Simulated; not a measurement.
# Na2S: a listed cell, distorted in several ways

How do energy, forces, pressure and gap of Na2S change under random distortions, further strains and shifts, swapped elements, distortions that keep the symmetry, other functionals? Each case is one self-consistent run.

Method: DFT PBEsol, scalar-relativistic, plane waves, PAW.

1 further run of the same task is left out (set aside as unsound or not needed).

## 1. The starting structure

The structure is cubic, space group Fm-3m (No. 225). The conventional cell has a = 6.526 Å, b = 6.526 Å, c = 6.526 Å, α = 90.00°, β = 90.00°, γ = 90.00°. Na (site symmetry -43m) has 4 S at 2.83 Å as nearest neighbours. Around S (site symmetry m-3m) lie 8 Na at 2.83 Å.

Structure file:

```xyz
3
Lattice="0.0000 3.2630 3.2630 3.2630 0.0000 3.2630 3.2630 3.2630 0.0000" Properties=species:S:1:pos:R:3 pbc="T T T"
Na    1.6315    1.6315    1.6315
Na    4.8945    4.8945    4.8945
S     0.0000    0.0000    0.0000
```

The structure comes from the Crystallography Open Database.

## 2. A distortion that keeps the symmetry

What differs from the listed cell: strain xx, yy, zz, yz, xz, xy = +0.0, +0.0, +0.0, +0.0, +0.0, +0.0 %.

File input.yaml:

```yaml
crystal:
  lattice:
    - [0.0, 3.2620211, 3.2620211]
    - [3.2620211, 0.0, 3.2620211]
    - [3.2620211, 3.2620211, 0.0]
  atoms:
    - { symbol: Na, position: [0.25, 0.25, 0.25] }
    - { symbol: Na, position: [0.75, 0.75, 0.75] }
    - { symbol: S, position: [0.0, 0.0, 0.0] }
basis:
  ecutwfc: 420
kpoints:
  mp_grid: { grid: [8, 8, 8] }
hamiltonian:
  xc: pbesol
scf:
  occupations: { method: gaussian, width: 0.02 }
output:
  forces: true
  stress: true
  eigenvalues: true
  populations: true
```

The program printed (excerpt; [...] marks lines left out):

```text
Warning: RAYON_NUM_THREADS=1 ignored (pool sized by the plan → 1); use --threads N
[...]
Pseudopotentials: kind: paw
Pseudopotential: Na, paw, valence charge 9, recommended cutoff 420 eV (normal), Na.paw
Pseudopotential: S, paw, valence charge 6, recommended cutoff 420 eV (normal), S.paw
Functional definition: PBEsol
[...]
Crystal: 3 atoms, lattice volume = 69.421 Å³
Basis set: ecut = 420 eV, 1363 PW (Γ), exchange–correlation on 64×64×64 points (8 copies of the dense FFT grid, shifted against one another)
Bands: 16, of which v1, the nominal top of the filled ones, is band 12 counted from 1 (11 counted from 0)
Symmetry: 48 space group operations
Space group: Fm-3m (ITA 225), of the structure as read, at distance tolerance 4.1e-5 Å
k-points: 29 of 512
[...]
SCF iter   1: F=—  HF=-3839.851814 eV  |F-HF|=—  |Δ(HF+E_count)|=         —  Δρ=3.43e-3  dr2=1.24e-2  ethr=1.77e-3  ⟨swp⟩=5.9  Hψ=2241  notcnv=0
[...]
SCF iter   6: F=-3839.845158 eV  HF=-3839.845158 eV  |F-HF|=1.12e-8  |Δ(HF+E_count)|=   4.08e-8  Δρ=3.38e-6  dr2=1.45e-8  ethr=1.41e-10  ⟨swp⟩=1.9  Hψ=1596  notcnv=0
[...]
SCF converged after 6 iterations
Free energy (F): -3839.845158 eV
[...]
E sigma→0 (E₀):  -3839.845158 eV
Fermi energy:    3.199586 eV
[...]
--- Forces (eV/Å), atoms counted from 1 ---
  atom   1  Na     0.00000000    -0.00000000    -0.00000000
  atom   2  Na     0.00000000    -0.00000000     0.00000000
  atom   3  S     -0.00000000     0.00000000    -0.00000000
[...]
--- Stress (GPa, compression-positive) ---
       -0.295955       0.000000       0.000000
       -0.000000      -0.295955       0.000000
        0.000000      -0.000000      -0.295955
  P = ⅓ Tr σ = -0.2960 GPa (-2.960 kbar)
--- Band table (eV; the first three rows and the last of 29) ---
  k-point 0: bands = ["-47.9430", "-47.9305", "-20.0566", "-20.0566", "-20.0566", "-20.0003", "-20.0003", "-20.0003", "-8.1323", "2.0022", "2.0022", "2.0022", "4.3968", "9.6697", "9.6697", "9.6697"]
[...]
--- Löwdin populations: 3 sites ---
  site symbol       q [e]
     0     Na      8.3759
     1     Na      8.3759
     2      S      7.1572
  spilling = 0.003789 (of n_electrons = 24.000000)
```

It took 3.6 s on 1 thread of an Arm CPU, shared host; peak memory 0.31 GiB.

By site:

```
atom  Löwdin electrons
 Na1              8.38
 Na2              8.38
  S3              7.16
```

## 3. One element swapped, cell strained: Na → K, first probe

The change: K takes all sites of Na, and lengths are scaled by 1.102 as a first guess of the size; strain xx, yy, zz, yz, xz, xy = -1.3, -1.3, -1.3, +0.0, +0.0, +0.0 %.

File input.yaml:

```yaml
crystal:
  lattice:
    - [0.0, 3.5461084978, 3.5461084978]
    - [3.5461084978, 0.0, 3.5461084978]
    - [3.5461084978, 3.5461084978, 0.0]
  atoms:
    - { symbol: K, position: [0.25, 0.25, 0.25] }
    - { symbol: K, position: [0.75, 0.75, 0.75] }
    - { symbol: S, position: [0.0, 0.0, 0.0] }
basis:
  ecutwfc: 420
kpoints:
  mp_grid: { grid: [4, 4, 4] }
hamiltonian:
  xc: pbesol
scf:
  occupations: { method: gaussian, width: 0.1 }
output:
  forces: true
  stress: true
  eigenvalues: true
```

The program printed (excerpt; [...] marks lines left out):

```text
[...]
SCF converged after 6 iterations
Free energy (F): -3920.119343 eV
[...]
E sigma→0 (E₀):  -3920.119343 eV
Fermi energy:    4.704247 eV
[...]
--- Forces (eV/Å), atoms counted from 1 ---
  atom   1  K      0.00000000    -0.00000000     0.00000000
  atom   2  K      0.00000000    -0.00000000    -0.00000000
  atom   3  S     -0.00000000    -0.00000000    -0.00000000
[...]
--- Stress (GPa, compression-positive) ---
        2.548408      -0.000000      -0.000000
        0.000000       2.548408       0.000000
       -0.000000      -0.000000       2.548408
  P = ⅓ Tr σ = 2.5484 GPa (25.484 kbar)
--- Band table (eV; the first three rows and the last of 8) ---
  k-point 0: bands = ["-25.4253", "-25.2847", "-9.1376", "-9.1376", "-9.1376", "-8.7922", "-8.7922", "-8.7922", "-6.3164", "3.0544", "3.0544", "3.0544", "5.9970", "8.7883", "8.7883", "11.2772"]
[...]
```

Wall time 1.8 s (1 thread of an Arm CPU, shared host); peak memory 0.29 GiB.

## 4. Substitution of an element, cell strained: Na → K

input.yaml, as its differences from that of step 3:

```diff
@@ -12,3 +12,3 @@
 kpoints:
-  mp_grid: { grid: [4, 4, 4] }
+  mp_grid: { grid: [6, 6, 6] }
 hamiltonian:
@@ -16,3 +16,3 @@
 scf:
-  occupations: { method: gaussian, width: 0.1 }
+  occupations: { method: gaussian, width: 0.02 }
 output:
```

The program printed (excerpt; [...] marks lines left out):

```text
Warning: RAYON_NUM_THREADS=1 ignored (pool sized by the plan → 1); use --threads N
[...]
Pseudopotentials: kind: paw
Pseudopotential: K, paw, valence charge 9, recommended cutoff 420 eV (normal), K.paw
Pseudopotential: S, paw, valence charge 6, recommended cutoff 420 eV (normal), S.paw
Functional definition: PBEsol
[...]
Crystal: 3 atoms, lattice volume = 89.184 Å³
Basis set: ecut = 420 eV, 1807 PW (Γ), exchange–correlation on 72×72×72 points (8 copies of the dense FFT grid, shifted against one another)
Bands: 16, of which v1, the nominal top of the filled ones, is band 12 counted from 1 (11 counted from 0)
Symmetry: 48 space group operations
Space group: Fm-3m (ITA 225), of the structure as read, at distance tolerance 4.5e-5 Å
k-points: 16 of 216
[...]
SCF iter   1: F=—  HF=-3920.124264 eV  |F-HF|=—  |Δ(HF+E_count)|=         —  Δρ=2.84e-3  dr2=9.18e-3  ethr=1.77e-3  ⟨swp⟩=6.9  Hψ=1498  notcnv=0
[...]
SCF iter   6: F=-3920.119656 eV  HF=-3920.119656 eV  |F-HF|=3.76e-9  |Δ(HF+E_count)|=   1.29e-7  Δρ=2.23e-6  dr2=7.81e-9  ethr=2.33e-10  ⟨swp⟩=2.1  Hψ=950  notcnv=0
[...]
SCF converged after 6 iterations
Free energy (F): -3920.119656 eV
[...]
E sigma→0 (E₀):  -3920.119656 eV
Fermi energy:    4.700393 eV
[...]
--- Forces (eV/Å), atoms counted from 1 ---
  atom   1  K      0.00000000    -0.00000000     0.00000000
  atom   2  K      0.00000000     0.00000000    -0.00000000
  atom   3  S     -0.00000000     0.00000000     0.00000000
[...]
--- Stress (GPa, compression-positive) ---
        2.548887       0.000000      -0.000000
       -0.000000       2.548887       0.000000
       -0.000000       0.000000       2.548887
  P = ⅓ Tr σ = 2.5489 GPa (25.489 kbar)
--- Band table (eV; the first three rows and the last of 16) ---
  k-point 0: bands = ["-25.4252", "-25.2847", "-9.1376", "-9.1376", "-9.1376", "-8.7922", "-8.7922", "-8.7922", "-6.3171", "3.0539", "3.0539", "3.0539", "5.9965", "8.7882", "8.7882", "11.2770"]
[...]
```

It took 2.7 s on 1 thread of an Arm CPU, shared host; peak memory 0.31 GiB.

## 5. Another functional, on a distorted cell: r2SCAN

What differs from the listed cell: strain xx, yy, zz, yz, xz, xy = +2.5, +2.5, +2.5, +0.0, +0.0, +0.0 %.

File input.yaml:

```yaml
crystal:
  lattice:
    - [0.0, 3.3439224, 3.3439224]
    - [3.3439224, 0.0, 3.3439224]
    - [3.3439224, 3.3439224, 0.0]
  atoms:
    - { symbol: Na, position: [0.25, 0.25, 0.25] }
    - { symbol: Na, position: [0.75, 0.75, 0.75] }
    - { symbol: S, position: [0.0, 0.0, 0.0] }
basis:
  ecutwfc: 500
kpoints:
  mp_grid: { grid: [8, 8, 8] }
hamiltonian:
  xc: r2scan
scf:
  occupations: { method: gaussian, width: 0.02 }
output:
  forces: true
  stress: true
  eigenvalues: true
```

The program printed (excerpt; [...] marks lines left out):

```text
Warning: RAYON_NUM_THREADS=1 ignored (pool sized by the plan → 1); use --threads N
[...]
Pseudopotentials: kind: paw
Pseudopotential: Na, paw, valence charge 9, recommended cutoff 500 eV (meta_gga), Na.paw
Pseudopotential: S, paw, valence charge 6, recommended cutoff 500 eV (meta_gga), S.paw
Functional definition: r2SCAN
[...]
Crystal: 3 atoms, lattice volume = 74.782 Å³
Basis set: ecut = 500 eV, 1917 PW (Γ), exchange–correlation on 144×144×144 points (64 copies of the dense FFT grid, shifted against one another)
Bands: 16, of which v1, the nominal top of the filled ones, is band 12 counted from 1 (11 counted from 0)
Symmetry: 48 space group operations
Space group: Fm-3m (ITA 225), of the structure as read, at distance tolerance 4.2e-5 Å
k-points: 29 of 512
[...]
SCF iter   1: F=—  HF=-3886.813707 eV  |F-HF|=—  |Δ(HF+E_count)|=         —  Δρ=7.20e-3  dr2=1.77e-2  dr2_τ=2.89e-3  ethr=1.77e-3  ⟨swp⟩=6.0  Hψ=2335  notcnv=0
[...]
SCF iter   6: F=-3886.825405 eV  HF=-3886.825405 eV  |F-HF|=2.31e-8  |Δ(HF+E_count)|=   2.26e-7  Δρ=4.94e-6  dr2=3.21e-8  dr2_τ=2.12e-9  ethr=4.17e-10  ⟨swp⟩=5.0  Hψ=1897  notcnv=0
[...]
SCF converged after 6 iterations
Free energy (F): -3886.825405 eV
[...]
E sigma→0 (E₀):  -3886.825405 eV
Fermi energy:    2.757786 eV
[...]
--- Forces (eV/Å), atoms counted from 1 ---
  atom   1  Na    -0.00000000     0.00000000     0.00000000
  atom   2  Na    -0.00000000     0.00000000     0.00000000
  atom   3  S     -0.00000000     0.00000000     0.00000000
[...]
--- Stress (GPa, compression-positive) ---
       -2.075143       0.000000       0.000000
       -0.000000      -2.075143      -0.000000
        0.000000       0.000000      -2.075143
  P = ⅓ Tr σ = -2.0751 GPa (-20.751 kbar)
--- Band table (eV; the first three rows and the last of 29) ---
  k-point 0: bands = ["-51.3385", "-51.3308", "-21.7699", "-21.7699", "-21.7699", "-21.7295", "-21.7295", "-21.7295", "-9.1334", "1.3494", "1.3494", "1.3494", "4.1660", "9.5023", "9.5024", "9.5024"]
[...]
```

It took 9.3 s on 1 thread of an Arm CPU, shared host; peak memory 0.52 GiB.

## 6. A change within a subgroup

What differs from the listed cell: strain xx, yy, zz, yz, xz, xy = +1.0, -3.9, +3.2, +0.0, +0.0, +2.4 %; atoms moved by 0.03 Å root mean square, at most 0.04 Å.

File input.yaml:

```yaml
crystal:
  lattice:
    - [0.07749625, 3.13619982, 3.36689392]
    - [3.29706572, 0.07749625, 3.36689392]
    - [3.37456197, 3.21369607, 0.0]
  atoms:
    - { symbol: Na, position: [0.2496584684, 0.2505835393, 0.2544515969] }
    - { symbol: Na, position: [0.7494164607, 0.7503415316, 0.7546936046] }
    - { symbol: S, position: [0.0009250709, -0.0009250709, -0.0091452015] }
basis:
  ecutwfc: 420
kpoints:
  mp_grid: { grid: [8, 8, 8] }
hamiltonian:
  xc: pbesol
scf:
  occupations: { method: gaussian, width: 0.02 }
output:
  forces: true
  stress: true
  eigenvalues: true
```

The program printed (excerpt; [...] marks lines left out):

```text
Warning: RAYON_NUM_THREADS=1 ignored (pool sized by the plan → 1); use --threads N
[...]
Pseudopotentials: kind: paw
Pseudopotential: Na, paw, valence charge 9, recommended cutoff 420 eV (normal), Na.paw
Pseudopotential: S, paw, valence charge 6, recommended cutoff 420 eV (normal), S.paw
Functional definition: PBEsol
[...]
Crystal: 3 atoms, lattice volume = 69.589 Å³
Basis set: ecut = 420 eV, 1365 PW (Γ), exchange–correlation on 64×64×64 points (8 copies of the dense FFT grid, shifted against one another)
Bands: 16, of which v1, the nominal top of the filled ones, is band 12 counted from 1 (11 counted from 0)
Symmetry: 2 space group operations
Space group: Cm (ITA 8), of the structure as read, at distance tolerance 4.1e-5 Å
k-points: 150 of 512 (time reversal used)
[...]
SCF iter   1: F=—  HF=-3839.814527 eV  |F-HF|=—  |Δ(HF+E_count)|=         —  Δρ=3.34e-3  dr2=1.15e-2  ethr=1.77e-3  ⟨swp⟩=6.0  Hψ=11692  notcnv=0
[...]
SCF iter   6: F=-3839.808202 eV  HF=-3839.808202 eV  |F-HF|=1.97e-9  |Δ(HF+E_count)|=   3.97e-8  Δρ=2.77e-6  dr2=6.19e-9  ethr=1.77e-10  ⟨swp⟩=2.0  Hψ=7810  notcnv=0
[...]
SCF converged after 6 iterations
Free energy (F): -3839.808202 eV
[...]
E sigma→0 (E₀):  -3839.808202 eV
Fermi energy:    3.228789 eV
[...]
--- Forces (eV/Å), atoms counted from 1 ---
  atom   1  Na    -0.05944362    -0.03728647    -0.05577485
  atom   2  Na    -0.05944362    -0.03728647     0.05577485
  atom   3  S      0.11889537     0.07457607     0.00000000
[...]
--- Stress (GPa, compression-positive) ---
       -0.620891      -0.893349      -0.000000
       -0.893349       1.209199      -0.000000
       -0.000000      -0.000000      -1.484024
  P = ⅓ Tr σ = -0.2986 GPa (-2.986 kbar)
--- Band table (eV; the first three rows and the last of 150) ---
  k-point 0: bands = ["-47.9808", "-47.9676", "-20.1291", "-20.0847", "-20.0706", "-20.0382", "-20.0372", "-20.0351", "-8.1369", "1.9363", "1.9618", "2.0965", "4.3611", "9.3784", "9.6862", "9.9601"]
[...]
```

Run time: 21 s. Hardware: 1 thread of an Arm CPU, shared host; peak memory 0.44 GiB.

Sizes of the forces (eV/Å): Na1 0.09, Na2 0.09, S3 0.14.

## 7. A random distortion, cell strained

Against the listed cell: strain xx, yy, zz, yz, xz, xy = +5.2, +4.4, +1.8, -0.6, -1.4, -0.6 %; atoms moved by 0.10 Å root mean square, at most 0.12 Å.

File input.yaml:

```yaml
crystal:
  lattice:
    - [-0.06539052, 3.38578669, 3.30202548]
    - [3.38911495, -0.04042857, 3.27706353]
    - [3.41345693, 3.38516672, -0.06477055]
  atoms:
    - { symbol: Na, position: [0.2718908979, 0.235853509, 0.2379742568] }
    - { symbol: Na, position: [0.7174655225, 0.7626356114, 0.7553171928] }
    - { symbol: S, position: [0.0106420472, 0.0015093472, 0.0067100827] }
basis:
  ecutwfc: 420
kpoints:
  mp_grid: { grid: [8, 8, 8] }
hamiltonian:
  xc: pbesol
scf:
  occupations: { method: gaussian, width: 0.02 }
output:
  forces: true
  stress: true
  eigenvalues: true
```

The program printed (excerpt; [...] marks lines left out):

```text
Warning: RAYON_NUM_THREADS=1 ignored (pool sized by the plan → 1); use --threads N
[...]
Pseudopotentials: kind: paw
Pseudopotential: Na, paw, valence charge 9, recommended cutoff 420 eV (normal), Na.paw
Pseudopotential: S, paw, valence charge 6, recommended cutoff 420 eV (normal), S.paw
Functional definition: PBEsol
[...]
Crystal: 3 atoms, lattice volume = 77.681 Å³
Basis set: ecut = 420 eV, 1493 PW (Γ), exchange–correlation on 64×64×72 points (8 copies of the dense FFT grid, shifted against one another)
Bands: 16, of which v1, the nominal top of the filled ones, is band 12 counted from 1 (11 counted from 0)
Symmetry: 1 space group operations
Space group: P1 (ITA 1), of the structure as read, at distance tolerance 4.3e-5 Å
k-points: 260 of 512 (time reversal used)
[...]
SCF iter   1: F=—  HF=-3839.716814 eV  |F-HF|=—  |Δ(HF+E_count)|=         —  Δρ=2.78e-3  dr2=8.36e-3  ethr=1.77e-3  ⟨swp⟩=6.0  Hψ=19934  notcnv=0
[...]
SCF iter   6: F=-3839.711930 eV  HF=-3839.711930 eV  |F-HF|=3.51e-8  |Δ(HF+E_count)|=   3.25e-8  Δρ=5.40e-6  dr2=4.52e-8  ethr=4.17e-10  ⟨swp⟩=4.2  Hψ=12890  notcnv=0
[...]
SCF converged after 6 iterations
Free energy (F): -3839.711930 eV
[...]
E sigma→0 (E₀):  -3839.711930 eV
Fermi energy:    2.427902 eV
[...]
--- Forces (eV/Å), atoms counted from 1 ---
  atom   1  Na     0.20529809    -0.03343796    -0.03210236
  atom   2  Na    -0.15565159     0.21596342     0.18061165
  atom   3  S     -0.04964599    -0.18251641    -0.14850361
[...]
--- Stress (GPa, compression-positive) ---
       -3.044528       0.208224       0.326190
        0.208224      -2.789407       0.261695
        0.326190       0.261695      -1.920767
  P = ⅓ Tr σ = -2.5849 GPa (-25.849 kbar)
--- Band table (eV; the first three rows and the last of 260) ---
  k-point 0: bands = ["-48.8619", "-48.8442", "-20.9749", "-20.9610", "-20.9478", "-20.9231", "-20.9144", "-20.9106", "-8.6301", "1.2667", "1.3890", "1.4423", "3.4135", "8.5297", "8.6324", "8.8558"]
[...]
```

Wall time 40 s (1 thread of an Arm CPU, shared host); peak memory 0.57 GiB.

## 8. Substitution of an element, cell strained: Na → K, first probe

Against the listed cell: K takes all sites of Na, and lengths are scaled by 1.102 as a first guess of the size; strain xx, yy, zz, yz, xz, xy = -1.8, -1.8, -1.8, +0.0, +0.0, +0.0 %.

File input.yaml:

```yaml
crystal:
  lattice:
    - [0.0, 3.531227157, 3.531227157]
    - [3.531227157, 0.0, 3.531227157]
    - [3.531227157, 3.531227157, 0.0]
  atoms:
    - { symbol: K, position: [0.25, 0.25, 0.25] }
    - { symbol: K, position: [0.75, 0.75, 0.75] }
    - { symbol: S, position: [0.0, 0.0, 0.0] }
basis:
  ecutwfc: 420
kpoints:
  mp_grid: { grid: [4, 4, 4] }
hamiltonian:
  xc: pbesol
scf:
  occupations: { method: gaussian, width: 0.1 }
output:
  forces: true
  stress: true
  eigenvalues: true
```

The program printed (excerpt; [...] marks lines left out):

```text
[...]
SCF converged after 6 iterations
Free energy (F): -3920.100187 eV
[...]
E sigma→0 (E₀):  -3920.100187 eV
Fermi energy:    4.815783 eV
[...]
--- Forces (eV/Å), atoms counted from 1 ---
  atom   1  K      0.00000000     0.00000000     0.00000000
  atom   2  K     -0.00000000    -0.00000000     0.00000000
  atom   3  S     -0.00000000    -0.00000000    -0.00000000
[...]
--- Stress (GPa, compression-positive) ---
        2.945663      -0.000000       0.000000
       -0.000000       2.945663      -0.000000
       -0.000000      -0.000000       2.945663
  P = ⅓ Tr σ = 2.9457 GPa (29.457 kbar)
--- Band table (eV; the first three rows and the last of 8) ---
  k-point 0: bands = ["-25.3139", "-25.1664", "-9.0312", "-9.0312", "-9.0312", "-8.6743", "-8.6743", "-8.6743", "-6.2354", "3.1329", "3.1329", "3.1329", "6.1240", "8.8768", "8.8768", "11.4154"]
[...]
```

It took 1.7 s on 1 thread of an Arm CPU, shared host; peak memory 0.3 GiB.

## 9. One element swapped, cell strained: Na → K

input.yaml, as its differences from that of step 8:

```diff
@@ -12,3 +12,3 @@
 kpoints:
-  mp_grid: { grid: [4, 4, 4] }
+  mp_grid: { grid: [6, 6, 6] }
 hamiltonian:
@@ -16,3 +16,3 @@
 scf:
-  occupations: { method: gaussian, width: 0.1 }
+  occupations: { method: gaussian, width: 0.02 }
 output:
```

The program printed (excerpt; [...] marks lines left out):

```text
Warning: RAYON_NUM_THREADS=1 ignored (pool sized by the plan → 1); use --threads N
[...]
Pseudopotentials: kind: paw
Pseudopotential: K, paw, valence charge 9, recommended cutoff 420 eV (normal), K.paw
Pseudopotential: S, paw, valence charge 6, recommended cutoff 420 eV (normal), S.paw
Functional definition: PBEsol
[...]
Crystal: 3 atoms, lattice volume = 88.066 Å³
Basis set: ecut = 420 eV, 1759 PW (Γ), exchange–correlation on 72×72×72 points (8 copies of the dense FFT grid, shifted against one another)
Bands: 16, of which v1, the nominal top of the filled ones, is band 12 counted from 1 (11 counted from 0)
Symmetry: 48 space group operations
Space group: Fm-3m (ITA 225), of the structure as read, at distance tolerance 4.4e-5 Å
k-points: 16 of 216
[...]
SCF iter   1: F=—  HF=-3920.105128 eV  |F-HF|=—  |Δ(HF+E_count)|=         —  Δρ=2.86e-3  dr2=9.06e-3  ethr=1.77e-3  ⟨swp⟩=6.8  Hψ=1491  notcnv=0
[...]
SCF iter   6: F=-3920.100498 eV  HF=-3920.100498 eV  |F-HF|=4.61e-9  |Δ(HF+E_count)|=   1.85e-7  Δρ=2.51e-6  dr2=1.03e-8  ethr=2.69e-10  ⟨swp⟩=2.4  Hψ=1027  notcnv=0
[...]
SCF converged after 6 iterations
Free energy (F): -3920.100498 eV
[...]
E sigma→0 (E₀):  -3920.100498 eV
Fermi energy:    4.811959 eV
[...]
--- Forces (eV/Å), atoms counted from 1 ---
  atom   1  K     -0.00000000     0.00000000    -0.00000000
  atom   2  K     -0.00000000     0.00000000    -0.00000000
  atom   3  S     -0.00000000     0.00000000    -0.00000000
[...]
--- Stress (GPa, compression-positive) ---
        2.946167      -0.000000       0.000000
        0.000000       2.946167      -0.000000
        0.000000       0.000000       2.946167
  P = ⅓ Tr σ = 2.9462 GPa (29.462 kbar)
--- Band table (eV; the first three rows and the last of 16) ---
  k-point 0: bands = ["-25.3139", "-25.1664", "-9.0312", "-9.0312", "-9.0312", "-8.6743", "-8.6743", "-8.6743", "-6.2361", "3.1324", "3.1324", "3.1324", "6.1235", "8.8767", "8.8767", "11.4151"]
[...]
```

Wall time 2.6 s (1 thread of an Arm CPU, shared host); peak memory 0.31 GiB.

## 10. All points side by side

```
step                                               case  energy (meV/atom)  pressure (GPa)  largest force (eV/Å)  gap on the mesh (eV)
   2               a distortion that keeps the symmetry               +0.0            -0.3                  0.00                  2.39
   4  substitution of an element, cell strained: Na → K                n/a             2.5                  0.00                  2.59
   5    another functional, on a distorted cell: r2SCAN                n/a            -2.1                  0.00                  2.82
   6                         a change within a subgroup              +12.3            -0.3                  0.14                  2.26
   7                 a random distortion, cell strained              +44.4            -2.6                  0.32                  1.97
   9         one element swapped, cell strained: Na → K                n/a             2.9                  0.00                  2.62
```

Energies are counted from step 2, with the smearing taken to zero. Other atoms or functionals have another zero of energy (n/a). 

What this shows: Among the distorted cells of the listed formula and level the largest force, 0.32 eV/Å, acts on Na2 in step 7. Among the distorted cells of the listed formula and level the gap runs from 1.97 eV to 2.39 eV.

The gaps are Kohn-Sham values of a semilocal functional, not quasiparticle or optical gaps. Such gaps usually fall short of the measured ones.
